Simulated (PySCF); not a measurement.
**C4H12Cl2Si2: NMR shifts in solvents**

Aim: compute the NMR shifts of C4H12Cl2Si2 (`C[Si](C)(Cl)[Si](C)(C)Cl`), and see what a dielectric continuum does where one was used.

Programs: PySCF 2.14.0, with density-fitted response routines of our own. Each step states its level of theory. These are calculated values for one molecule, in the gas phase or a continuum, unless marked as measured. Atoms are numbered from 0 throughout.

**Measured values to compare with.**

From U. Herzog, Habilitationsschrift, TU Bergakademie Freiberg, 2002/2003, for a solution: ²⁹Si shift of Si1, Si4 against TMS 17.4 ppm.

The runs below are set against these values where they give the same quantity.

### Step 1. Starting geometry

20 atoms, charge 0, multiplicity 1; geometry from: GFN2-xTB.

Bonds of the start (Å): C0–Si1 1.91, Si1–C2 1.91, Si1–Cl3 2.05, Si1–Si4 2.34, Si4–C5 1.91, Si4–C6 1.91, Si4–Cl7 2.05, C0–H8 1.09, C0–H9 1.09, C0–H10 1.09, C2–H11 1.09, C2–H12 1.09, C2–H13 1.09, C5–H14 1.09, C5–H15 1.09, C5–H16 1.09, C6–H17 1.09, C6–H18 1.09, C6–H19 1.09.

### Step 2. Optimising the geometry at PBE0-D3(BJ)/def2-SVP

Job settings and geometry (Å):

```
{"job": {"xc": "PBE0", "basis": "def2-SVP", "d3": "d3bj", "grid": 1, "kind": "geom"}, "charge": 0, "multiplicity": 1}
C     -2.323117    -1.127837    -0.261728
Si    -0.992383    -0.076751     0.615777
C     -1.738714     1.630587     1.032039
Cl    -0.597851    -0.999969     2.407523
Si     0.992475     0.077972    -0.614885
C      1.736900    -1.629471    -1.032937
C      2.323760     1.128759     0.261223
Cl     0.598911     1.001816    -2.405345
H     -3.234263    -1.194824     0.327608
H     -1.974091    -2.141798    -0.437216
H     -2.583643    -0.699665    -1.224950
H     -1.047031     2.232947     1.614648
H     -2.655325     1.537942     1.609331
H     -1.972602     2.182869     0.126922
H      1.971315    -2.180908    -0.127509
H      1.044014    -2.231429    -1.614511
H      2.652566    -1.538279    -1.611924
H      3.235464     1.194860    -0.327237
H      2.582422     0.700523     1.224787
H      1.976046     2.143335     0.435347
```

Launch:

```console
$ OMP_NUM_THREADS=1 python probes_run.py task.json out
```

This one command runs all jobs of the session in turn.

What it wrote:

```text
step   0  E = -1657.88952142  max force = 0.025491
step   1  E = -1657.89391993  max force = 0.009879
step   2  E = -1657.89584901  max force = 0.004546
step   3  E = -1657.89628907  max force = 0.001781
step   4  E = -1657.89634190  max force = 0.001031
step   5  E = -1657.89638403  max force = 0.000936
step   6  E = -1657.89639109  max force = 0.001352
step   7  E = -1657.89641044  max force = 0.001367
step   8  E = -1657.89643314  max force = 0.000693
step   9  E = -1657.89644031  max force = 0.000310
optimisation converged
```

Run time: 7.9 min. Hardware: 1 thread, shared host.

Relaxation path:

```csv
step,energy from step 0 (eV),largest force component (eV/Å)
0,0.0000,1.3108
1,-0.1197,0.5080
2,-0.1722,0.2338
3,-0.1842,0.0916
4,-0.1856,0.0530
5,-0.1867,0.0481
6,-0.1869,0.0695
7,-0.1875,0.0703
8,-0.1881,0.0356
9,-0.1883,0.0159
```

Distances of close pairs at the start and the end, largest changes first:

```csv
bond,before (Å),after (Å),change (Å)
Si4–Cl7,2.053,2.105,+0.052
Si1–Cl3,2.054,2.105,+0.051
C0–Si1,1.909,1.871,-0.038
Si1–C2,1.909,1.871,-0.038
Si4–C6,1.909,1.871,-0.038
Si4–C5,1.909,1.871,-0.038
C5–H14,1.086,1.102,+0.016
C6–H18,1.086,1.102,+0.016
```

The next job starts from the end point, and lists it.

```csv
at the end point,value
point group (found at 0.08 Å tolerance),C2h
"rotational constants (GHz, main isotopes)","1.243, 0.677, 0.605"
dipole moment (D),0.00
```

### Step 3. Shielding tensors: PBE0/pcSseg-1 in chloroform

Job settings and geometry (Å):

```
{"job": {"kind": "nmr", "xc": "PBE0", "basis": "pcSseg-1", "solvent": "chloroform", "pop": true}, "charge": 0, "multiplicity": 1}
C     -1.693269    -1.664978    -0.924045
Si    -1.042346    -0.421928     0.313754
C     -2.282426     0.939282     0.646516
Cl    -0.676356    -1.440587     2.118934
Si     1.040673     0.423352    -0.313986
C      2.280111    -0.938293    -0.647416
C      1.692664     1.666240     0.923395
Cl     0.674233     1.442103    -2.119096
H     -2.675058    -2.054269    -0.612083
H     -1.002816    -2.514989    -1.029291
H     -1.803210    -1.182220    -1.908300
H     -1.911392     1.633026     1.415712
H     -3.242199     0.523228     0.989754
H     -2.456171     1.509921    -0.279865
H      2.454409    -1.508851     0.278909
H      1.908260    -1.632022    -1.416235
H      3.239745    -0.522621    -0.991505
H      2.674702     2.054642     0.611091
H      1.802390     1.183759     1.907803
H      1.002926     2.516861     1.028400
```

Level: GIAO PBE0/pcSseg-1 NMR shielding, non-relativistic, IEF-PCM chloroform.

What it wrote:

```text
coarse grid: 18280 points
cycle   1  E = -1658.2473167317  dE =  3.367e-01  |g| = 6.065e-01  |ddm| = 3.909e+00
cycle   2  E = -1658.2328112378  dE =  1.451e-02  |g| = 6.558e-01  |ddm| = 1.088e+00
cycle   3  E = -1658.3412573671  dE = -1.084e-01  |g| = 3.099e-02  |ddm| = 5.904e-01
cycle   4  E = -1658.3414982987  dE = -2.409e-04  |g| = 1.527e-02  |ddm| = 6.069e-02
cycle   5  E = -1658.3415535202  dE = -5.522e-05  |g| = 1.409e-03  |ddm| = 1.999e-02
cycle   6  E = -1658.3415538174  dE = -2.972e-07  |g| = 2.885e-04  |ddm| = 1.726e-03
final grid: 156640 points
cycle   7  E = -1658.3844557024  dE = -4.187e-05  |g| = 8.687e-03  |ddm| = 2.321e-02
cycle   8  E = -1658.3844512825  dE =  4.420e-06  |g| = 9.322e-03  |ddm| = 1.365e-02
cycle   9  E = -1658.3844729649  dE = -2.168e-05  |g| = 6.467e-04  |ddm| = 7.190e-03
cycle  10  E = -1658.3844730246  dE = -5.969e-08  |g| = 1.161e-04  |ddm| = 7.050e-04
cycle  11  E = -1658.3844730275  dE = -2.970e-09  |g| = 3.061e-05  |ddm| = 1.696e-04
cycle  12  E = -1658.3844730277  dE = -1.955e-10  |g| = 8.414e-06  |ddm| = 4.604e-05
converged SCF energy = -1658.3844730277

GIAO shielding tensors (ppm)
atom      isotropic    diamagn.    paramagn.     s11        s22        s33       span
  0 C      183.683     256.272     -72.588    174.509    185.693    190.849     16.340
  1 Si     321.702     881.266    -559.564    276.409    334.303    354.393     77.983
  2 C      183.764     256.296     -72.532    174.988    185.538    190.766     15.778
  3 Cl     969.559    1151.149    -181.590    915.617    983.611   1009.449     93.833
  4 Si     321.688     881.266    -559.577    276.397    334.293    354.375     77.978
  5 C      183.761     256.299     -72.538    174.988    185.531    190.765     15.778
  6 C      183.685     256.268     -72.583    174.508    185.695    190.853     16.345
  7 Cl     969.535    1151.148    -181.614    915.569    983.589   1009.446     93.876
  8 H       30.561      29.030       1.532     26.106     27.899     37.679     11.574
  9 H       30.715      31.609      -0.894     26.436     28.874     36.835     10.399
 10 H       30.789      31.593      -0.805     25.875     29.167     37.325     11.449
 11 H       30.690      31.665      -0.975     26.304     28.963     36.803     10.499
 12 H       30.582      29.016       1.565     26.107     27.905     37.733     11.626
 13 H       30.791      31.533      -0.742     25.952     29.080     37.341     11.389
 14 H       30.791      31.536      -0.745     25.954     29.077     37.342     11.388
 15 H       30.690      31.670      -0.980     26.302     28.967     36.801     10.498
 16 H       30.582      29.020       1.562     26.107     27.905     37.733     11.626
 17 H       30.561      29.029       1.531     26.105     27.900     37.678     11.573
 18 H       30.789      31.593      -0.804     25.874     29.166     37.326     11.452
 19 H       30.715      31.603      -0.888     26.437     28.871     36.837     10.400
```

It took 2.1 min on 1 thread, shared host.

Shifts follow as δ = σ(reference) − σ, with reference shieldings (ppm) from runs at the same level and on the same kind of geometry: ¹H TMS 31.25, ¹³C TMS 185.2, ²⁹Si TMS 351.9. The references are single molecules in the same continuum. Atoms listed in one row are averaged.

```csv
atoms,environment,σ (ppm),δ (ppm),measured
"C0, C2, C5, C6",methyl carbon bonded to Si,183.7,1.4,–
"H8, H9, H10, H11, H12 and 7 more",hydrogen on a methyl carbon bonded to Si,30.69,0.56,–
"Si1, Si4","silicon bonded to 2 C, Cl, Si",321.7,30.2,17.4
"Cl3, Cl7",chlorine bonded to Si,970,–,–
```

Measured data from: solution; U. Herzog, Habilitationsschrift, TU Bergakademie Freiberg, 2002/2003, against TMS.

The run also stored atomic charges by several schemes (e):

```csv
atoms,Mulliken,IAO,Hirshfeld,ESP fit
"C0, C2, C5, C6",-0.62,-0.72,-0.21,-0.71
"Si1, Si4",0.66,0.82,0.31,0.62
"Cl3, Cl7",-0.39,-0.37,-0.18,-0.31
```

Mayer bond orders: C0–Si1 0.99, Si1–C2 0.99, Si1–Cl3 0.87, Si1–Si4 0.89, Si4–C5 0.99, Si4–C6 0.99, Si4–Cl7 0.87.

### Step 4. Shielding tensors: PBE0/pcSseg-1 in cyclohexane

The job, as its differences from that of step 3:

```diff
@@ -1,2 +1,2 @@
-{"job": {"kind": "nmr", "xc": "PBE0", "basis": "pcSseg-1", "solvent": "chloroform", "pop": true}, "charge": 0, "multiplicity": 1}
+{"job": {"kind": "nmr", "xc": "PBE0", "basis": "pcSseg-1", "solvent": "cyclohexane", "pop": false}, "charge": 0, "multiplicity": 1}
 C     -1.693269    -1.664978    -0.924045
```

With the program's defaults for keys left out, this is: GIAO PBE0/pcSseg-1 NMR shielding, non-relativistic, IEF-PCM cyclohexane.

What it wrote:

```text
coarse grid: 18280 points
cycle   1  E = -1658.2440627815  dE =  3.397e-01  |g| = 6.085e-01  |ddm| = 3.910e+00
cycle   2  E = -1658.2282907991  dE =  1.577e-02  |g| = 6.623e-01  |ddm| = 1.111e+00
cycle   3  E = -1658.3389446968  dE = -1.107e-01  |g| = 3.329e-02  |ddm| = 6.068e-01
cycle   4  E = -1658.3392262187  dE = -2.815e-04  |g| = 1.565e-02  |ddm| = 6.637e-02
cycle   5  E = -1658.3392886311  dE = -6.241e-05  |g| = 1.671e-03  |ddm| = 2.211e-02
cycle   6  E = -1658.3392890357  dE = -4.046e-07  |g| = 9.405e-04  |ddm| = 2.871e-03
final grid: 156640 points
cycle   7  E = -1658.3821886203  dE = -4.079e-05  |g| = 9.203e-03  |ddm| = 2.361e-02
cycle   8  E = -1658.3821826232  dE =  5.997e-06  |g| = 1.015e-02  |ddm| = 1.530e-02
cycle   9  E = -1658.3822087852  dE = -2.616e-05  |g| = 6.461e-04  |ddm| = 8.180e-03
cycle  10  E = -1658.3822088399  dE = -5.468e-08  |g| = 1.274e-04  |ddm| = 7.541e-04
cycle  11  E = -1658.3822088435  dE = -3.613e-09  |g| = 3.528e-05  |ddm| = 1.941e-04
cycle  12  E = -1658.3822088438  dE = -2.633e-10  |g| = 9.767e-06  |ddm| = 5.379e-05
converged SCF energy = -1658.3822088438

GIAO shielding tensors (ppm)
atom      isotropic    diamagn.    paramagn.     s11        s22        s33       span
  0 C      183.494     256.213     -72.719    174.529    185.372    190.580     16.051
  1 Si     322.999     881.241    -558.241    278.185    335.100    355.713     77.528
  2 C      183.569     256.234     -72.666    175.021    185.199    190.487     15.466
  3 Cl     966.368    1151.040    -184.672    911.826    981.724   1005.554     93.728
  4 Si     322.986     881.240    -558.254    278.173    335.090    355.695     77.522
  5 C      183.566     256.238     -72.672    175.021    185.191    190.486     15.465
  6 C      183.495     256.209     -72.713    174.528    185.375    190.584     16.056
  7 Cl     966.343    1151.040    -184.697    911.777    981.701   1005.550     93.773
  8 H       30.604      29.078       1.526     26.172     27.944     37.696     11.523
  9 H       30.756      31.644      -0.888     26.492     28.930     36.847     10.355
 10 H       30.824      31.619      -0.794     25.930     29.215     37.328     11.398
 11 H       30.734      31.702      -0.968     26.363     29.022     36.817     10.454
 12 H       30.623      29.065       1.558     26.173     27.949     37.748     11.574
 13 H       30.827      31.559      -0.732     26.007     29.130     37.345     11.338
 14 H       30.828      31.562      -0.735     26.010     29.127     37.346     11.337
 15 H       30.734      31.706      -0.973     26.361     29.026     36.814     10.453
 16 H       30.624      29.069       1.555     26.174     27.949     37.748     11.574
 17 H       30.604      29.078       1.526     26.172     27.945     37.694     11.523
 18 H       30.824      31.618      -0.794     25.929     29.214     37.330     11.401
 19 H       30.756      31.638      -0.882     26.493     28.926     36.849     10.356
```

It took 1.8 min on 1 thread, shared host.

This run: σ C0 183.5, Si1 323.0, Cl3 966, H8 30.73 ppm (means over like atoms).

### Step 5. Nuclear shieldings: WP04/pcSseg-1 in chloroform

The job, as its differences from that of step 4:

```diff
@@ -1,2 +1,2 @@
-{"job": {"kind": "nmr", "xc": "PBE0", "basis": "pcSseg-1", "solvent": "cyclohexane", "pop": false}, "charge": 0, "multiplicity": 1}
+{"job": {"kind": "nmr", "xc": "WP04", "basis": "pcSseg-1", "solvent": "chloroform", "pop": false}, "charge": 0, "multiplicity": 1}
 C     -1.693269    -1.664978    -0.924045
```

With the program's defaults for keys left out, this is: GIAO WP04/pcSseg-1 NMR shielding, non-relativistic, IEF-PCM chloroform.

What it wrote:

```text
coarse grid: 18280 points
cycle   1  E = -1678.0083686748  dE =  2.749e-01  |g| = 1.027e+00  |ddm| = 4.036e+00
cycle   2  E = -1677.8933428932  dE =  1.150e-01  |g| = 1.185e+00  |ddm| = 1.884e+00
cycle   3  E = -1678.2535816558  dE = -3.602e-01  |g| = 9.519e-02  |ddm| = 1.101e+00
cycle   4  E = -1678.2554997797  dE = -1.918e-03  |g| = 1.978e-02  |ddm| = 1.273e-01
cycle   5  E = -1678.2555930607  dE = -9.328e-05  |g| = 3.969e-03  |ddm| = 2.935e-02
cycle   6  E = -1678.2555967709  dE = -3.710e-06  |g| = 7.121e-04  |ddm| = 4.690e-03
final grid: 156640 points
cycle   7  E = -1678.3076513183  dE = -5.040e-05  |g| = 9.741e-03  |ddm| = 2.922e-02
cycle   8  E = -1678.3076340535  dE =  1.726e-05  |g| = 1.266e-02  |ddm| = 1.874e-02
cycle   9  E = -1678.3076756395  dE = -4.159e-05  |g| = 4.928e-04  |ddm| = 1.076e-02
cycle  10  E = -1678.3076756666  dE = -2.703e-08  |g| = 9.168e-05  |ddm| = 5.438e-04
cycle  11  E = -1678.3076756681  dE = -1.540e-09  |g| = 3.115e-05  |ddm| = 1.479e-04
cycle  12  E = -1678.3076756683  dE = -2.105e-10  |g| = 5.622e-06  |ddm| = 3.602e-05
converged SCF energy = -1678.3076756683

GIAO shielding tensors (ppm)
atom      isotropic    diamagn.    paramagn.     s11        s22        s33       span
  0 C      170.987     256.987     -85.999    162.822    172.276    177.864     15.043
  1 Si     305.340     885.179    -579.838    267.197    317.054    331.770     64.573
  2 C      171.047     257.003     -85.957    163.237    172.112    177.791     14.555
  3 Cl     960.642    1155.930    -195.288    895.416    956.647   1029.864    134.448
  4 Si     305.326     885.179    -579.853    267.184    317.042    331.752     64.568
  5 C      171.044     257.009     -85.965    163.237    172.105    177.791     14.554
  6 C      170.989     256.982     -85.994    162.820    172.277    177.868     15.048
  7 Cl     960.621    1155.929    -195.308    895.372    956.630   1029.862    134.490
  8 H       30.869      29.018       1.851     26.789     28.443     37.375     10.586
  9 H       31.014      32.585      -1.571     27.207     29.329     36.507      9.300
 10 H       31.074      32.579      -1.505     26.601     29.676     36.945     10.344
 11 H       30.995      32.665      -1.670     27.092     29.411     36.482      9.390
 12 H       30.883      29.008       1.875     26.781     28.454     37.414     10.633
 13 H       31.074      32.489      -1.415     26.672     29.591     36.959     10.287
 14 H       31.074      32.494      -1.420     26.674     29.589     36.960     10.286
 15 H       30.995      32.672      -1.677     27.090     29.415     36.479      9.389
 16 H       30.883      29.013       1.870     26.781     28.454     37.414     10.633
 17 H       30.869      29.018       1.850     26.788     28.444     37.373     10.585
 18 H       31.074      32.579      -1.505     26.600     29.675     36.947     10.347
 19 H       31.015      32.577      -1.562     27.209     29.326     36.509      9.301
```

Wall time 1.8 min (1 thread, shared host).

In short: σ C0 171.0, Si1 305.3, Cl3 961, H8 30.98 ppm (means over like atoms).

### Step 6. Nuclear shieldings: wB97X-D/pcSseg-1 in chloroform

The job, as its differences from that of step 5:

```diff
@@ -1,2 +1,2 @@
-{"job": {"kind": "nmr", "xc": "WP04", "basis": "pcSseg-1", "solvent": "chloroform", "pop": false}, "charge": 0, "multiplicity": 1}
+{"job": {"kind": "nmr", "xc": "wB97X-D", "basis": "pcSseg-1", "solvent": "chloroform", "pop": false}, "charge": 0, "multiplicity": 1}
 C     -1.693269    -1.664978    -0.924045
```

With the program's defaults for keys left out, this is: GIAO wB97X-D/pcSseg-1 NMR shielding, non-relativistic, IEF-PCM chloroform.

What it wrote:

```text
coarse grid: 18280 points
cycle   1  E = -1658.9432895158  dE =  4.838e-01  |g| = 4.727e-01  |ddm| = 3.826e+00
cycle   2  E = -1658.9793046802  dE = -3.602e-02  |g| = 3.506e-01  |ddm| = 8.616e-01
cycle   3  E = -1659.0077716404  dE = -2.847e-02  |g| = 2.440e-02  |ddm| = 3.533e-01
cycle   4  E = -1659.0079875155  dE = -2.159e-04  |g| = 6.501e-03  |ddm| = 4.690e-02
cycle   5  E = -1659.0080032644  dE = -1.575e-05  |g| = 2.417e-03  |ddm| = 1.453e-02
cycle   6  E = -1659.0080046858  dE = -1.421e-06  |g| = 3.676e-04  |ddm| = 3.647e-03
final grid: 156640 points
cycle   7  E = -1659.0700016475  dE = -2.377e-04  |g| = 7.020e-03  |ddm| = 4.416e-02
cycle   8  E = -1659.0700088729  dE = -7.225e-06  |g| = 5.237e-03  |ddm| = 1.314e-02
cycle   9  E = -1659.0700146344  dE = -5.762e-06  |g| = 4.308e-04  |ddm| = 4.772e-03
cycle  10  E = -1659.0700146986  dE = -6.422e-08  |g| = 1.664e-04  |ddm| = 8.730e-04
cycle  11  E = -1659.0700147070  dE = -8.364e-09  |g| = 4.773e-05  |ddm| = 3.180e-04
cycle  12  E = -1659.0700147078  dE = -7.531e-10  |g| = 8.792e-06  |ddm| = 9.292e-05
converged SCF energy = -1659.0700147078

GIAO shielding tensors (ppm)
atom      isotropic    diamagn.    paramagn.     s11        s22        s33       span
  0 C      183.871     256.674     -72.803    174.809    186.182    190.623     15.814
  1 Si     322.075     881.395    -559.320    277.619    334.645    353.959     76.340
  2 C      183.957     256.698     -72.740    175.297    186.051    190.524     15.227
  3 Cl     972.429    1151.461    -179.032    916.029    985.689   1015.568     99.540
  4 Si     322.061     881.394    -559.333    277.607    334.636    353.941     76.334
  5 C      183.955     256.702     -72.748    175.297    186.043    190.524     15.227
  6 C      183.873     256.670     -72.797    174.808    186.184    190.627     15.819
  7 Cl     972.407    1151.460    -179.053    915.986    985.670   1015.567     99.581
  8 H       30.678      29.065       1.612     26.225     28.032     37.776     11.551
  9 H       30.848      31.880      -1.031     26.600     29.005     36.940     10.340
 10 H       30.927      31.856      -0.929     26.058     29.298     37.425     11.367
 11 H       30.824      31.941      -1.117     26.471     29.092     36.909     10.438
 12 H       30.697      29.054       1.643     26.225     28.038     37.827     11.603
 13 H       30.930      31.789      -0.859     26.134     29.214     37.443     11.309
 14 H       30.931      31.792      -0.862     26.136     29.212     37.444     11.308
 15 H       30.824      31.947      -1.123     26.469     29.096     36.906     10.437
 16 H       30.697      29.058       1.639     26.225     28.038     37.828     11.603
 17 H       30.677      29.065       1.612     26.225     28.033     37.775     11.550
 18 H       30.927      31.855      -0.928     26.057     29.297     37.426     11.369
 19 H       30.848      31.873      -1.025     26.601     29.002     36.942     10.341
```

It took 2.5 min on 1 thread, shared host.

Key values: σ C0 183.9, Si1 322.1, Cl3 972, H8 30.82 ppm (means over like atoms).

### Step 7. Run by run: NMR shifts

Shifts (ppm), means over like atoms, with basis size and wall time:

```csv
run,C0,H8,Si1,functions,time
PBE0/pcSseg-1 in chloroform,1.4,0.56,30.2,224,2.1 min
PBE0/pcSseg-1 in cyclohexane,1.3,0.53,28.9,224,1.8 min
WP04/pcSseg-1 in chloroform,2.1,0.56,33.3,224,1.8 min
wB97X-D/pcSseg-1 in chloroform,1.4,0.54,30.8,224,2.5 min
measured,–,–,17.4,–,–
```

Measured: solution; U. Herzog, Habilitationsschrift, TU Bergakademie Freiberg, 2002/2003.

### Step 8. What came out

| quantity | value |
| --- | --- |
| point group | C2h |
| rotational constants (main isotopes) | 1.24, 0.68, 0.61 GHz |
| ¹³C shifts against TMS (PBE0/pcSseg-1, chloroform, means over atoms taken as alike) | 1.4 ppm |
| ¹H shifts against TMS (PBE0/pcSseg-1, chloroform, means over atoms taken as alike) | 0.56 ppm |
| ²⁹Si shifts against TMS (PBE0/pcSseg-1, chloroform, means over atoms taken as alike) | 30.2 ppm |
| shieldings of Cl (PBE0/pcSseg-1, chloroform, a mean where the table joins atoms) | Cl3 969.5 ppm |
| measured, and computed on the same scale | Si1 δ 17.4, 30.2 ppm |
| range of the shift of Si1 (PBE0/pcSseg-1 runs) | 28.9 to 30.2 ppm |

What this shows: The optimisation took 9 steps and gained 0.188 eV; among the close pairs (by a distance rule), Si4–Cl7 changed most, from 2.053 to 2.105 Å. No frequency check was run at this level, so the end point may be a saddle. At PBE0/pcSseg-1: The widest tensor belongs to Cl3, Cl7: span 94 ppm, with a paramagnetic part of -182 ppm. The one measured ²⁹Si shift is missed by +12.8 ppm (computed less measured, unscaled). Vibration and temperature are missing from the calculation, and it holds one conformer, so part of the miss against the measured shifts is not the functional's. At one level, PBE0/pcSseg-1: Among the atoms with a shift in every run: In ppm, Si1 (with its like atoms) moves most: its shift spreads over 1.2 ppm, from 28.9 (PBE0/pcSseg-1 in cyclohexane) to 30.2 (PBE0/pcSseg-1 in chloroform).
